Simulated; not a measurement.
Molecular dynamics of ZrO2

The input (input.yaml):

```yaml
accuracy: low
crystal:
  lattice:
    - [-3.728596, -3.728596, 0.0]
    - [3.728596, -3.728596, 0.0]
    - [0.0, 0.0, 5.380244]
  atoms:
    - { symbol: Zr, position: [0.49742772, 0.55013534, -0.0211775] }
    - { symbol: Zr, position: [-0.02717579, 0.52153872, 0.51996267] }
    - { symbol: O, position: [0.19946469, 0.26564836, 0.08804371] }
    - { symbol: O, position: [0.30399389, 0.35997612, 0.5697726] }
    - { symbol: O, position: [0.09493958, 0.75565627, 0.26682349] }
    - { symbol: O, position: [0.23649324, 0.79131195, 0.73615041] }
    - { symbol: Zr, position: [-0.00598881, 0.00901075, 0.02856688] }
    - { symbol: Zr, position: [0.50610871, 0.02319567, 0.51464535] }
    - { symbol: O, position: [0.61774988, 0.80976519, 0.1983613] }
    - { symbol: O, position: [0.74597508, 0.75943818, 0.68084463] }
    - { symbol: O, position: [0.77014749, 0.24314118, 0.3777533] }
    - { symbol: O, position: [0.80282794, 0.27948963, 0.86086393] }
basis:
  ecutwfc: 500.0
kpoints:
  mp_grid: { grid: [2, 2, 2] }
hamiltonian:
  xc: r2scan
  pseudopotentials: { kind: paw, paw: { folder: soft_1 } }
scf:
  occupations: { method: fermi_dirac, width: 0.3 }
  lower_state_search: "off"
md:
  timestep: 1.12
  n_steps: 100
  ensemble: nvt_langevin
  temperature: 2800.0
  initial_velocities: maxwell_boltzmann
  seed: 136561
  friction: 0.02
  temperature_schedule:
    - { n_steps: 75, end_temperature: 300.0 }
    - { n_steps: 25, end_temperature: 300.0 }
```

Launched with:

```bash
$ dft run input.yaml --threads 1 --pin off --max-ram 3072MiB --backend cpu --events-out ev --progress --plain --runs-dir out
```

It goes on from the last frame of an earlier run, with new velocities.

Output, in part (one step line in 4):

```
md step     0: t =     0.00 fs  T =  2566.7 K (target 2800.0 K)  F+E_penalty+E_count = -21347.98482906 eV  E_kin = 3.981208 eV  (12 SCF iters)
md step     4: t =     4.48 fs  T =  3173.9 K (target 2683.3 K)  F+E_penalty+E_count = -21348.98055780 eV  E_kin = 4.923045 eV  (8 SCF iters)
md step     8: t =     8.96 fs  T =  2925.7 K (target 2550.0 K)  F+E_penalty+E_count = -21348.93788205 eV  E_kin = 4.538131 eV  (7 SCF iters)
md step    12: t =    13.44 fs  T =  2095.5 K (target 2416.7 K)  F+E_penalty+E_count = -21347.79451624 eV  E_kin = 3.250361 eV  (7 SCF iters)
md step    16: t =    17.92 fs  T =  1965.2 K (target 2283.3 K)  F+E_penalty+E_count = -21347.77521044 eV  E_kin = 3.048319 eV  (7 SCF iters)
md step    20: t =    22.40 fs  T =  2278.6 K (target 2150.0 K)  F+E_penalty+E_count = -21348.77358649 eV  E_kin = 3.534327 eV  (8 SCF iters)
md step    24: t =    26.88 fs  T =  2210.8 K (target 2016.7 K)  F+E_penalty+E_count = -21348.85546722 eV  E_kin = 3.429157 eV  (7 SCF iters)
md step    28: t =    31.36 fs  T =  1703.4 K (target 1883.3 K)  F+E_penalty+E_count = -21348.18450150 eV  E_kin = 2.642251 eV  (7 SCF iters)
md step    32: t =    35.84 fs  T =  1723.9 K (target 1750.0 K)  F+E_penalty+E_count = -21348.00739814 eV  E_kin = 2.673980 eV  (7 SCF iters)
md step    36: t =    40.32 fs  T =  2810.0 K (target 1616.7 K)  F+E_penalty+E_count = -21348.43794514 eV  E_kin = 4.358672 eV  (7 SCF iters)
md step    40: t =    44.80 fs  T =  3421.6 K (target 1483.3 K)  F+E_penalty+E_count = -21349.09524271 eV  E_kin = 5.307289 eV  (8 SCF iters)
md step    44: t =    49.28 fs  T =  3756.2 K (target 1350.0 K)  F+E_penalty+E_count = -21349.53276669 eV  E_kin = 5.826329 eV  (7 SCF iters)
md step    48: t =    53.76 fs  T =  3615.7 K (target 1216.7 K)  F+E_penalty+E_count = -21349.76681142 eV  E_kin = 5.608414 eV  (7 SCF iters)
md step    52: t =    58.24 fs  T =  2823.6 K (target 1083.3 K)  F+E_penalty+E_count = -21349.73656588 eV  E_kin = 4.379755 eV  (7 SCF iters)
md step    56: t =    62.72 fs  T =  2540.7 K (target 950.0 K)  F+E_penalty+E_count = -21349.49827707 eV  E_kin = 3.940981 eV  (7 SCF iters)
md step    60: t =    67.20 fs  T =  1963.4 K (target 816.7 K)  F+E_penalty+E_count = -21349.39476891 eV  E_kin = 3.045402 eV  (8 SCF iters)
md step    64: t =    71.68 fs  T =  1739.1 K (target 683.3 K)  F+E_penalty+E_count = -21349.38278204 eV  E_kin = 2.697523 eV  (6 SCF iters)
md step    68: t =    76.16 fs  T =  1477.4 K (target 550.0 K)  F+E_penalty+E_count = -21349.34084255 eV  E_kin = 2.291621 eV  (6 SCF iters)
md step    72: t =    80.64 fs  T =  1520.0 K (target 416.7 K)  F+E_penalty+E_count = -21349.44455220 eV  E_kin = 2.357715 eV  (6 SCF iters)
md step    76: t =    85.12 fs  T =  1631.1 K (target 300.0 K)  F+E_penalty+E_count = -21349.82076985 eV  E_kin = 2.530016 eV  (6 SCF iters)
md step    80: t =    89.60 fs  T =  1704.1 K (target 300.0 K)  F+E_penalty+E_count = -21350.29287315 eV  E_kin = 2.643332 eV  (8 SCF iters)
md step    84: t =    94.08 fs  T =  1536.4 K (target 300.0 K)  F+E_penalty+E_count = -21350.54026276 eV  E_kin = 2.383153 eV  (5 SCF iters)
md step    88: t =    98.56 fs  T =  1351.9 K (target 300.0 K)  F+E_penalty+E_count = -21350.54326774 eV  E_kin = 2.096956 eV  (6 SCF iters)
md step    92: t =   103.04 fs  T =  1225.7 K (target 300.0 K)  F+E_penalty+E_count = -21350.43493302 eV  E_kin = 1.901155 eV  (6 SCF iters)
md step    96: t =   107.52 fs  T =  1043.5 K (target 300.0 K)  F+E_penalty+E_count = -21350.34030184 eV  E_kin = 1.618565 eV  (6 SCF iters)
md step   100: t =   112.00 fs  T =   758.1 K (target 300.0 K)  F+E_penalty+E_count = -21350.28468718 eV  E_kin = 1.175960 eV  (8 SCF iters)
```

The run went to its last step. The schedule's set-point averaged 512 K over the second half and the system 1689 K, so it lags behind the ramp. A run of 0.11 ps of so small a system gives no equilibrium averages. Limits of this set-up: coarse k mesh, low accuracy level.

Mean squared displacements from the first frame to the last, about the centre of mass: Zr 0.06 Å², O 0.39 Å².

Last frame:

```xyz
12
Lattice="-3.7286 -3.7286 0.0000 3.7286 -3.7286 0.0000 0.0000 0.0000 5.3802" Properties=species:S:1:pos:R:3
Zr 0.374 -4.036 0.073
Zr 2.147 -2.206 3.078
O -0.141 -2.289 1.078
O 0.132 -2.373 3.844
O 1.835 -3.902 1.865
O 2.062 -3.698 4.596
Zr 0.325 -0.195 0.503
Zr -1.524 -2.364 2.731
O 0.009 -5.778 1.464
O 0.474 -5.787 4.177
O -2.288 -4.098 2.278
O -1.868 -4.112 4.702
```

Run time: 17 min on 1 thread of Arm Neoverse V2, on a shared host, peak memory 0.58 GiB.
